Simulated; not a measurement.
# CuSe (P6_3/mmc): seeking the equilibrium cell, part 3 of 4

Where does the pressure of CuSe (P6_3/mmc) vanish?

DFT r²SCAN, scalar-relativistic, plane waves, PAW. Earlier steps stand in the parts before.

## Step 4: Next volume, run 3

A COD entry behind a cell of this session may itself be a prediction, so a difference from it is no test against experiment.

Input file input.yaml:

```yaml
crystal:
  lattice:
    - [4.0033562069, 0.0, 0.0]
    - [-2.0016781034, 3.4670081755, 0.0]
    - [0.0, 0.0, 17.4944777135]
  atoms:
    - { symbol: Cu, position: [0.3333333333, 0.6666666667, 0.107712614], spin: 0.05 }
    - { symbol: Cu, position: [0.6666666667, 0.3333333333, 0.607712614], spin: 0.05 }
    - { symbol: Cu, position: [0.3333333333, 0.6666666667, 0.392287386], spin: 0.05 }
    - { symbol: Cu, position: [0.6666666667, 0.3333333333, 0.892287386], spin: 0.05 }
    - { symbol: Cu, position: [0.3333333333, 0.6666666667, 0.75], spin: 0.05 }
    - { symbol: Cu, position: [0.6666666667, 0.3333333333, 0.25], spin: 0.05 }
    - { symbol: Se, position: [0.0, 0.0, 0.0688039998] }
    - { symbol: Se, position: [0.0, 0.0, 0.5688039998] }
    - { symbol: Se, position: [0.0, 0.0, 0.4311960002] }
    - { symbol: Se, position: [0.0, 0.0, 0.9311960002] }
    - { symbol: Se, position: [0.3333333333, 0.6666666667, 0.25] }
    - { symbol: Se, position: [0.6666666667, 0.3333333333, 0.75] }
basis:
  ecutwfc: 500
  ecutrho_ratio: 4
kpoints:
  mp_grid: { grid: [8, 8, 2] }
hamiltonian:
  xc: r2scan
scf:
  occupations: { method: gaussian, width: 0.05 }
output:
  forces: true
  stress: true
  eigenvalues: true
  populations: true
magnetization:
  spin_polarized: true
relax:
  f_tol: 0.01
  max_steps: 40
  cell: { stress_tol: 0.1, fix: [volume] }
```

Command:

```
$ dft run input.yaml --threads 8 --pin off --max-ram 22528MiB --backend cpu --events-out ev --progress --plain --runs-dir out
```

The program printed:

```text
Warning: RAYON_NUM_THREADS=8 ignored (pool sized by the plan → 8); use --threads N
Engine: dft, aarch64-unknown-linux-gnu
Pseudopotentials: kind: paw
Pseudopotential: Cu, paw, valence charge 19, recommended cutoff 500 eV (meta_gga), Cu.paw
Pseudopotential: Se, paw, valence charge 16, recommended cutoff 500 eV (meta_gga), Se.paw
Functional definition: r2SCAN
  parameter k0 = 0.174
  parameter k1 = 0.065
  parameter a1 = 4.9479
  exchange = r2scan_x(k0 = k0, k1 = k1, a1 = a1)
  correlation = r2scan_c
Crystal: 12 atoms, lattice volume = 242.818 Å³
Basis set: ecut = 500 eV, 6213 PW (Γ), exchange–correlation on 120×120×512 points (64 copies of the dense FFT grid, shifted against one another)
Bands: 127, of which v1, the nominal top of the filled ones, is band 105 counted from 1 (104 counted from 0)
Symmetry: 24 space group operations
Space group: P63/mmc (ITA 194), of the structure as read, at distance tolerance 6.2e-5 Å
Magnetic group: BNS 194.263 (UNI 1493), of the structure as read, at distance tolerance 6.2e-5 Å
k-points: 20 of 128
Non-local potential: Cu, projectors of the file, l = 0: 3, l = 1: 2, l = 2: 3, l = 3: 1
Non-local potential: Se, projectors of the file, l = 0: 2, l = 1: 2, l = 2: 3, l = 3: 1
PAW form: soft (Blöchl's): semilocal exchange-correlation on the pseudo side does not see the compensation charge
PAW frozen core: Cu, regenerated for the run's functional (the file was generated under x = pbe(κ = 0.804, μ = 0.2195149727645171), c = pbe(β = 0.06672455060314922))
PAW frozen core: Se, regenerated for the run's functional (the file was generated under x = pbe(κ = 0.804, μ = 0.2195149727645171), c = pbe(β = 0.06672455060314922))
PAW one-centre angular grid: Cu, 590 points (default); XC on 160 Gauss nodes
PAW one-centre angular grid: Se, 590 points (default); XC on 160 Gauss nodes
Initial density: superposition of atomic densities (chi_scale 0.1, normalization cell)
Starting moments: Σ|m| = 0.3 μB on 6 of 12 sites
Initial wavefunctions: pseudopotential atomic-orbital guess
Functional: x = r2scan, c = r2scan; τ floored in thin density (d = 2e-4 eV/Å³)
SCF iter   1: F=—  HF=-72661.138248 eV  |F-HF|=—  |Δ(HF+E_count)|=         —  Δρ=5.29e-2 (↑5.29e-2 ↓4.83e-2)  dr2=1.99e1  dr2_τ=3.06e-2  dr2_m=1.39e-2  M=0.067 μB ∫|m|=0.116 μB  β_m=0.30  ethr=3.10e-3  ⟨swp⟩=5.3  Hψ=16610  notcnv=0  defer=54
preconditioner: auto → Kerker (q_TF=auto, 2.663 Å⁻¹)  [metal: Δε(μ)=0.021 eV  Ē_g=9.300 eV  σ=0.050 eV  W_gap=0.23  n_scr=80 (ndim 8)  ℏωp=24.1 eV  f_vac=0.080  D(μ)=3.20/eV (n_scr^D=8)]
spin=Collinear: Kerker preconditioning applied to the charge; magnetization (m = ρ↑ − ρ↓) channel mixes plain (no charge-response kernel on spin).
SCF iter   2: F=—  HF=-72659.010190 eV  |F-HF|=—  |Δ(HF+E_count)|=    2.13e0  Δρ=1.35e-2 (↑1.33e-2 ↓1.35e-2)  dr2=1.53e0  dr2_τ=2.07e-2  dr2_m=1.31e-2  M=0.030 μB ∫|m|=0.062 μB  β_m=0.30  ethr=3.10e-3  ⟨swp⟩=2.1  Hψ=7668  notcnv=0  defer=626  κ⁻¹=1.0e0(r=1)
SCF iter   3: F=—  HF=-72658.588596 eV  |F-HF|=—  |Δ(HF+E_count)|=   4.22e-1  Δρ=1.32e-2 (↑1.32e-2 ↓1.10e-2)  dr2=1.59e0  dr2_τ=1.80e-3  dr2_m=6.96e-3  M=0.031 μB ∫|m|=0.054 μB  β_m=0.30  ethr=7.29e-4  ⟨swp⟩=2.0  Hψ=7571  notcnv=0  defer=622  κ⁻¹=1.7e-2(r=2)
SCF iter   4: F=—  HF=-72658.319375 eV  |F-HF|=—  |Δ(HF+E_count)|=   2.69e-1  Δρ=6.23e-3 (↑6.23e-3 ↓5.74e-3)  dr2=3.11e-1  dr2_τ=1.12e-3  dr2_m=4.65e-3  M=0.018 μB ∫|m|=0.040 μB  β_m=0.30  ethr=7.29e-4  ⟨swp⟩=2.2  Hψ=6090  notcnv=0  defer=622  κ⁻¹=1.5e-2(r=3)
SCF iter   5: F=—  HF=-72658.322687 eV  |F-HF|=—  |Δ(HF+E_count)|=   3.31e-3  Δρ=6.64e-3 (↑4.56e-3 ↓6.64e-3)  dr2=1.97e-1  dr2_τ=6.27e-4  dr2_m=2.83e-3  M=0.014 μB ∫|m|=0.030 μB  β_m=0.30  ethr=1.48e-4  ⟨swp⟩=2.1  Hψ=7995  notcnv=0  defer=630  κ⁻¹=3.0e-4(r=4)
SCF iter   6: F=—  HF=-72658.371996 eV  |F-HF|=—  |Δ(HF+E_count)|=   4.93e-2  Δρ=5.08e-3 (↑3.43e-3 ↓5.08e-3)  dr2=1.39e-1  dr2_τ=2.61e-4  dr2_m=1.67e-3  M=0.010 μB ∫|m|=0.024 μB  β_m=0.35  ethr=9.39e-5  ⟨swp⟩=2.0  Hψ=4725  notcnv=0  defer=630
Mixer restart at iter 6: flushing history
spin-set hold released at iteration 6 (site moments contracting): the magnetisation degrees of freedom join the quasi-Newton model from the next iteration; the mixer history was flushed
SCF iter   7: F=—  HF=-72658.363328 eV  |F-HF|=—  |Δ(HF+E_count)|=   8.67e-3  Δρ=2.62e-3 (↑1.52e-3 ↓2.62e-3)  dr2=4.39e-2  dr2_τ=1.70e-4  dr2_m=8.38e-4  M=0.008 μB ∫|m|=0.020 μB  β_m=0.38  ethr=6.61e-5  ⟨swp⟩=2.0  Hψ=4787  notcnv=0  defer=630  κ⁻¹=1.0e0(r=1)
SCF iter   8: F=—  HF=-72658.353635 eV  |F-HF|=—  |Δ(HF+E_count)|=   9.69e-3  Δρ=1.41e-3 (↑9.75e-4 ↓1.41e-3)  dr2=1.74e-2  dr2_τ=1.71e-5  dr2_m=1.43e-4  M=0.004 μB ∫|m|=0.012 μB  β_m=0.30  ethr=2.09e-5  ⟨swp⟩=1.4  Hψ=4484  notcnv=0  defer=630  κ⁻¹=5.4e-2(r=2)
SCF iter   9: F=—  HF=-72658.347877 eV  |F-HF|=—  |Δ(HF+E_count)|=   5.76e-3  Δρ=7.50e-4 (↑6.72e-4 ↓7.50e-4)  dr2=3.87e-3  dr2_τ=4.84e-6  dr2_m=9.01e-6  M=0.001 μB ∫|m|=0.004 μB  β_m=0.33  ethr=8.29e-6  ⟨swp⟩=2.0  Hψ=6071  notcnv=0  defer=630  κ⁻¹=5.7e-3(r=3)
SCF iter  10: F=—  HF=-72658.352503 eV  |F-HF|=—  |Δ(HF+E_count)|=   4.63e-3  Δρ=1.71e-3 (↑1.27e-3 ↓1.71e-3)  dr2=1.36e-2  dr2_τ=1.85e-5  dr2_m=1.13e-4  M=-0.002 μB ∫|m|=0.004 μB  β_m=0.49  ethr=1.84e-6  ⟨swp⟩=2.0  Hψ=7195  notcnv=0  defer=630  κ⁻¹=3.0e-3(r=4)
SCF iter  11: F=—  HF=-72658.351941 eV  |F-HF|=—  |Δ(HF+E_count)|=   5.63e-4  Δρ=6.01e-4 (↑5.44e-4 ↓6.01e-4)  dr2=2.81e-3  dr2_τ=3.74e-6  dr2_m=2.09e-6  M=-0.001 μB ∫|m|=0.002 μB  β_m=0.30  ethr=1.84e-6  ⟨swp⟩=2.0  Hψ=6242  notcnv=0  defer=630  κ⁻¹=6.2e-4(r=5)
SCF iter  12: F=—  HF=-72658.350700 eV  |F-HF|=—  |Δ(HF+E_count)|=   1.24e-3  Δρ=1.92e-4 (↑1.92e-4 ↓1.63e-4)  dr2=4.32e-4  dr2_τ=6.82e-7  dr2_m=1.55e-6  M=-0.000 μB ∫|m|=0.001 μB  β_m=0.33  ethr=1.34e-6  ⟨swp⟩=1.3  Hψ=4567  notcnv=0  defer=630  κ⁻¹=2.5e-4(r=6)
SCF iter  13: F=—  HF=-72658.351160 eV  |F-HF|=—  |Δ(HF+E_count)|=   4.60e-4  Δρ=3.17e-4 (↑3.17e-4 ↓2.61e-4)  dr2=5.66e-4  dr2_τ=6.33e-7  dr2_m=1.93e-6  M=-0.000 μB ∫|m|=0.001 μB  β_m=0.31  ethr=2.06e-7  ⟨swp⟩=2.0  Hψ=8743  notcnv=0  defer=630  κ⁻¹=8.3e-6(r=7)
SCF iter  14: F=—  HF=-72658.351191 eV  |F-HF|=—  |Δ(HF+E_count)|=   3.11e-5  Δρ=2.75e-4 (↑2.60e-4 ↓2.75e-4)  dr2=5.02e-4  dr2_τ=1.02e-6  dr2_m=1.56e-7  M=-0.000 μB ∫|m|=0.001 μB  β_m=0.30  ethr=2.06e-7  ⟨swp⟩=1.0  Hψ=4884  notcnv=0  defer=630  κ⁻¹=3.7e-6(r=8)
SCF iter  15: F=—  HF=-72658.351048 eV  |F-HF|=—  |Δ(HF+E_count)|=   1.43e-4  Δρ=1.46e-4 (↑1.46e-4 ↓1.21e-4)  dr2=1.00e-4  dr2_τ=2.19e-7  dr2_m=4.35e-7  M=-0.000 μB ∫|m|=0.000 μB  β_m=0.33  ethr=2.06e-7  ⟨swp⟩=2.0  Hψ=6249  notcnv=0  defer=630  κ⁻¹=1.7e-5(r=8)
SCF iter  16: F=—  HF=-72658.351062 eV  |F-HF|=—  |Δ(HF+E_count)|=   1.36e-5  Δρ=6.05e-5 (↑6.05e-5 ↓4.26e-5)  dr2=1.40e-5  dr2_τ=2.62e-8  dr2_m=2.27e-7  M=0.000 μB ∫|m|=0.000 μB  β_m=0.30  ethr=4.78e-8  ⟨swp⟩=2.0  Hψ=5342  notcnv=0  defer=630  κ⁻¹=6.8e-6(r=8)
SCF iter  17: F=—  HF=-72658.351323 eV  |F-HF|=—  |Δ(HF+E_count)|=   2.61e-4  Δρ=4.35e-5 (↑4.35e-5 ↓4.10e-5)  dr2=1.06e-5  dr2_τ=8.06e-9  dr2_m=4.08e-9  M=0.000 μB ∫|m|=0.000 μB  β_m=0.30  ethr=6.67e-9  ⟨swp⟩=2.1  Hψ=6019  notcnv=0  defer=630  κ⁻¹=7.3e-6(r=8)
SCF iter  18: F=—  HF=-72658.351321 eV  |F-HF|=—  |Δ(HF+E_count)|=   1.93e-6  Δρ=4.80e-6 (↑4.07e-6 ↓4.80e-6)  dr2=9.13e-8  dr2_τ=5.14e-10  dr2_m=2.43e-9  M=0.000 μB ∫|m|=0.000 μB  β_m=0.30  ethr=4.76e-11  ⟨swp⟩=8.7  Hψ=27797  notcnv=0  κ⁻¹=3.0e-6(r=8)
SCF iter  19: F=—  HF=-72658.351321 eV  |F-HF|=—  |Δ(HF+E_count)|=   4.51e-8  Δρ=2.91e-6 (↑2.71e-6 ↓2.91e-6)  dr2=4.17e-8  dr2_τ=2.02e-10  dr2_m=4.34e-10  M=0.000 μB ∫|m|=0.000 μB  β_m=0.59  ethr=4.35e-11  ⟨swp⟩=3.0  Hψ=13553  notcnv=0  κ⁻¹=1.5e-6(r=8)
SCF iter  20: F=—  HF=-72658.351321 eV  |F-HF|=—  |Δ(HF+E_count)|=   5.37e-9  Δρ=2.03e-6 (↑2.03e-6 ↓1.46e-6)  dr2=1.22e-8  dr2_τ=5.58e-11  dr2_m=3.66e-10  M=0.000 μB ∫|m|=0.000 μB  β_m=0.30  ethr=1.99e-11  ⟨swp⟩=3.1  Hψ=13702  notcnv=0  κ⁻¹=1.2e-6(r=8)
SCF iter  21: F=-72658.351321 eV  HF=-72658.351321 eV  |F-HF|=8.13e-9  |Δ(HF+E_count)|=   1.71e-8  Δρ=1.01e-6 (↑1.01e-6 ↓8.77e-7)  dr2=3.96e-9  dr2_τ=1.74e-11  dr2_m=5.03e-11  M=0.000 μB ∫|m|=0.000 μB  ethr=5.82e-12  ⟨swp⟩=3.0  Hψ=10568  notcnv=0
WARN: the starting moments were not kept: the SCF closed with an absolute magnetisation of 3.0e-5 μB, where they sum to 0.3 μB in size (6 sites). That is at most 0.1 of that sum. Measured as dr2_m measures the in/out step, that magnetisation stands 1.0e-10 eV from none, at or under the dr2_threshold of 1.0e-7 eV: it is no larger than a step whose dr2_m would equal this threshold. The system may hold no moment; this SCF shows only that its start led to no more than that. To try another start: raise the starting moments (crystal.atoms[].spin, magnetization.per_species, magnetization.initial_magnetization, or on a non-collinear deck that types none of these the spinor_matrix: blocks that start its atoms; where the total moment is fixed, keep their sum and leave initial_magnetization as it is; typed ones take the place of any that the run laid by itself, positive ones on a crystal's lanthanoids without a Hubbard term where scf.initial_density.shell_occupations: [] is typed) or, if the notice of its spin-set hold's release reads "site moments contracting" or "site moments show no strong build", lengthen the hold (scf.mixing.spin_hold: { on: { confirm: 4 } }). Each may lead to a state that holds a moment. A second SCF, from the converged charge density, with the starting moments and any scf.initial_density.shell_occupations laid on it anew, would have followed, and was not run: the deck does not ask for one (magnetization.retry_lost_moments is false, the default). To let it run, set magnetization.retry_lost_moments: true and run the deck again, where that key's refused combinations let it; where memory then withholds it, that run's warning says so.
SCF 1 converged in 21 iterations: F = -72658.351321 eV  dr2 = 3.96e-9
relax step   1: F+E_penalty+E_count = -72658.35132115 eV  Δ(F+E_penalty+E_count) = +0.000e0 eV  max|allowed force component| = 4.345e-2 eV/Å  Δτ_max = 0.0000 Å  P = -1.174 GPa  Ω = 242.818 Å³  fix = [volume]  reactions: volume -1.174 GPa  (21 SCF iters, dr2 threshold 1.00e-7 eV, accepted)
[... 17 lines left out ...]
relax step   2: F+E_penalty+E_count = -72658.35176521 eV  Δ(F+E_penalty+E_count) = -4.441e-4 eV  max|allowed force component| = 5.450e-3 eV/Å  Δτ_max = 0.0032 Å  P = -1.208 GPa  Ω = 242.818 Å³  energy of the carried Pulay correction = +6.375e-15 eV  fix = [volume]  reactions: volume -1.208 GPa  (8 SCF iters, dr2 threshold 1.18e-7 eV, accepted)
[... 12 lines left out ...]
relax step   3: F+E_penalty+E_count = -72658.35178111 eV  Δ(F+E_penalty+E_count) = -1.590e-5 eV  max|allowed force component| = 5.450e-3 eV/Å  Δτ_max = 0.0000 Å  P = -1.208 GPa  Ω = 242.818 Å³  fix = [volume]  reactions: volume -1.208 GPa  stress off target by 2.28e-2 GPa on what of the cell is left free  SCF on the basis re-selected at this cell (its energy is not comparable with the rows above)  (6 SCF iters)
basis re-selected at this cell: Δ(F+E_penalty+E_count) = -1.590e-5 eV, ΔP = -0.000 GPa vs the last step (what re-selecting the basis moved, of the pressure what is left beyond the Pulay correction that the steps carried, after the strain that the cell walked since its last selection, with what the two solves' SCF thresholds leave and, on support functions, any second-order correction that the steps lacked; it is no measure of the basis error at this ecutwfc). This SCF's stress stands 2.28e-2 GPa from its target on what of the cell is left free (relax.cell.stress_tol is 1.00e-1 GPa) and its largest allowed force component is 5.45e-3 eV/Å (relax.f_tol is 1.00e-2 eV/Å): within both
SCF converged after 6 iterations
Stability not checked: this state was not tested for a lower state beside it, because the mixer in use, unlike msr1, does not test its closes by its own steps (another_mixer; see scf.mixing.algorithm and scf.lower_state_search)
Magnetization: 0.0000 μB (105.0000 up, 105.0000 down)
Absolute magnetization: 0.0000 μB (∫|ρ↑−ρ↓|, with the PAW one-centre terms)
Spin contamination: 0.0000 ħ² per cell (⟨S²⟩ above its minimum at these occupations)
Per-site moments (μB) at R_I (Å): [(2.37517837051212e-10, 0.9939471458930595), (2.3751800273094564e-10, 0.9939471458930598), (2.3751776877683274e-10, 0.9939471458930593), (2.3751790270091383e-10, 0.9939471458930598), (-1.1047759817641989e-10, 0.9539091989793921), (-1.1047771817584493e-10, 0.9539091989793921), (4.010891943390919e-10, 0.9939471458930595), (4.0108918885357546e-10, 0.9939471458930598), (4.010891535532623e-10, 0.9939471458930593), (4.0108914939306036e-10, 0.9939471458930598), (-3.2966612299604223e-10, 0.9539091989793921), (-3.296661946378236e-10, 0.9539091989793921)]
Free energy (F): -72658.351781 eV
Harris-Foulkes:  -72658.351781 eV  (|F-HF|=3.07e-9)
Internal energy: -72658.348686 eV  (E = F + TS)
E sigma→0 (E₀):  -72658.350233 eV
Entropy (-TS):   -0.003096 eV (-0.258 meV/atom)
Fermi energy:    9.226076 eV
--- Per-component energies (eV) ---
  E_band       = -5384.542837
  E_kinetic    = 2505.109844
  E_local      = -46086.909912  (includes V_loc(G=0)·N_el)
  E_nonlocal   = -1149.336082
  E_hartree    = 21206.171256
  E_xc         = -1082.157800
  E_vxc        = -1366.696898  (∫ρ·V_xc dr)
  E_paw        = -21660.857988  (= ΣΔE_a)
  E_vpaw       = -1782.322552  (= ΣTr[D̂ρ^β])
  E_aug_tail   = -0.000368  (compensation charges beyond the density's cutoff)
  E_vtau       = 83.271391  (kinetic-family band-sum trace: ∫τ·v_τ [+ j·A + Jᵃ·Aᵃ] dr)
  E_ewald      = -26377.972367
  E_core_change = -12.395269  (= ΣΔE_core)
  E_smearing   = -0.003096  (= −TS)
  E_closure    = -0.000000  (closes the sum)
  Σ components = -72658.351781   (vs F -72658.351781, Δ=0.00e0)
--- Forces (eV/Å), atoms counted from 1 ---
  atom   1  Cu    -0.00000000     0.00000000     0.00468452
  atom   2  Cu     0.00000000     0.00000000     0.00468452
  atom   3  Cu    -0.00000000     0.00000000    -0.00468452
  atom   4  Cu     0.00000000     0.00000000    -0.00468452
  atom   5  Cu     0.00000000    -0.00000000     0.00000000
  atom   6  Cu    -0.00000000     0.00000000     0.00000000
  atom   7  Se     0.00000000     0.00000000     0.00545032
  atom   8  Se    -0.00000000     0.00000000     0.00545032
  atom   9  Se     0.00000000     0.00000000    -0.00545032
  atom  10  Se    -0.00000000     0.00000000    -0.00545032
  atom  11  Se     0.00000000    -0.00000000     0.00000000
  atom  12  Se    -0.00000000    -0.00000000     0.00000000
  max |Σ_I F_I| component: 6.01e-17 eV/Å
--- Stress (GPa, compression-positive) ---
       -1.196469      -0.000000       0.000000
       -0.000000      -1.196469       0.000000
        0.000000       0.000000      -1.230601
  P = ⅓ Tr σ = -1.2078 GPa (-12.078 kbar)
--- Band table (eV; the first three rows and the last of 40) ---
  k-point 0 ↑: bands = ["-106.6070", "-106.6070", "-106.6070", "-106.6070", "-106.5405", "-106.5405", "-62.4705", "-62.4705", "-62.4705", "-62.4705", "-62.4705", "-62.4705", "-62.4705", "-62.4705", "-62.4504", "-62.4504", "-62.4504", "-62.4504", "-62.4139", "-62.4139", "-62.4139", "-62.4139", "-62.2587", "-62.2587", "-40.0359", "-40.0359", "-39.9629", "-39.9629", "-39.9500", "-39.9500", "-39.9500", "-39.9500", "-39.9278", "-39.9278", "-39.9278", "-39.9278", "-39.7804", "-39.7804", "-39.7804", "-39.7804", "-39.7782", "-39.7782", "-39.7782", "-39.7782", "-39.3333", "-39.3333", "-39.3236", "-39.3236", "-39.3236", "-39.3236", "-39.3203", "-39.3203", "-39.3203", "-39.3203", "-6.3006", "-6.2640", "-5.1372", "-4.9909", "-3.9575", "-3.8075", "2.9832", "3.5177", "4.4135", "4.8680", "4.8680", "4.8683", "4.8683", "4.9850", "4.9956", "4.9956", "4.9980", "4.9980", "5.5724", "5.5724", "5.5783", "5.5783", "6.8906", "6.8906", "6.9196", "6.9196", "6.9355", "6.9853", "6.9853", "6.9905", "7.0130", "7.0130", "7.0225", "7.1106", "7.1106", "7.1179", "7.1202", "7.1202", "7.6406", "8.5794", "8.7979", "8.7979", "8.8411", "8.8411", "9.6237", "9.6237", "9.7117", "9.9192", "9.9192", "9.9601", "9.9601", "10.2327", "10.2327", "11.3981", "11.4780", "11.5716", "12.0857", "12.5699", "13.1778", "13.8455", "15.1471", "15.5950", "15.5950", "15.8317", "15.8317", "16.0170", "16.0170", "16.2844", "16.2844", "16.2873", "16.2873", "16.4547", "16.9898"]
[... 3 lines left out ...]
--- Relaxed structure (2 steps of the walk, 2 accepted, 1 SCFs on fresh bases) ---
  F+E_penalty+E_count = -72658.35178111 eV   max|allowed force component| = 5.450e-3 eV/Å   (the final SCF, on the basis selected at the relaxed cell)
  cell:  # Å, volume = 242.8176 Å³
    - [4.005379875005181, -2.888198813333619e-11, 0.0]
    - [-2.0026899374775775, 3.468760723575867, 0.0]
    - [0.0, 0.0, 17.476804446569055]
  atoms:
    - { symbol: Cu, position: [0.3333333333333332, 0.6666666666666665, 0.10772270097674658] }
    - { symbol: Cu, position: [0.6666666666666665, 0.3333333333333333, 0.6077227009767464] }
    - { symbol: Cu, position: [0.3333333333333332, 0.6666666666666665, 0.3922772990232533] }
    - { symbol: Cu, position: [0.6666666666666665, 0.3333333333333333, 0.8922772990232534] }
    - { symbol: Cu, position: [0.3333333333333332, 0.6666666666666665, 0.7499999999999999] }
    - { symbol: Cu, position: [0.6666666666666665, 0.3333333333333333, 0.24999999999999997] }
    - { symbol: Se, position: [-2.0682160187775785e-34, -2.7466487333738244e-34, 0.06898548703430744] }
    - { symbol: Se, position: [4.286820837464195e-34, 3.549040498193103e-34, 0.5689854870343073] }
    - { symbol: Se, position: [-2.0682160187775785e-34, -2.7466487333738244e-34, 0.4310145129656924] }
    - { symbol: Se, position: [2.3625054931576084e-34, 3.5490404981770803e-34, 0.9310145129656924] }
    - { symbol: Se, position: [0.3333333333333332, 0.6666666666666665, 0.24999999999999997] }
    - { symbol: Se, position: [0.6666666666666665, 0.3333333333333333, 0.7499999999999999] }
--- Löwdin populations: 12 sites ---
  site symbol       q [e]    m [muB]
     0     Cu     18.3707     0.0000
     1     Cu     18.3707     0.0000
     2     Cu     18.3707     0.0000
     3     Cu     18.3707     0.0000
     4     Cu     18.4072     0.0000
     5     Cu     18.4072     0.0000
     6     Se     16.3260     0.0000
     7     Se     16.3260     0.0000
     8     Se     16.3260     0.0000
     9     Se     16.3260     0.0000
    10     Se     16.7346    -0.0000
    11     Se     16.7346    -0.0000
  spilling = 0.004426 (of n_electrons = 210.000000)
```

Run time: 93 s. Hardware: 8 threads of Arm Neoverse V1, shared host; peak memory 2.8 GiB.

Step by step:

```csv
step,energy from step 1 (meV/atom),largest force component (eV/Å),pressure (GPa),volume (Å³/atom)
1,0.0,0.043,-1.17,20.235
2,0.0,0.005,-1.21,20.235
3,0.0,0.005,-1.21,20.235
```

Step 1 is the start. Step 3 repeats the geometry before it on a plane-wave basis chosen anew for the final cell, which leaves the energy as it was. The run keeps the 24 symmetry operations that it found, so it can't reach a distortion that breaks them.

Read off: volume 20.235 Å³/atom, pressure -1.21 GPa, a metal on this mesh, no moment left.

[end of part 3 of 4]
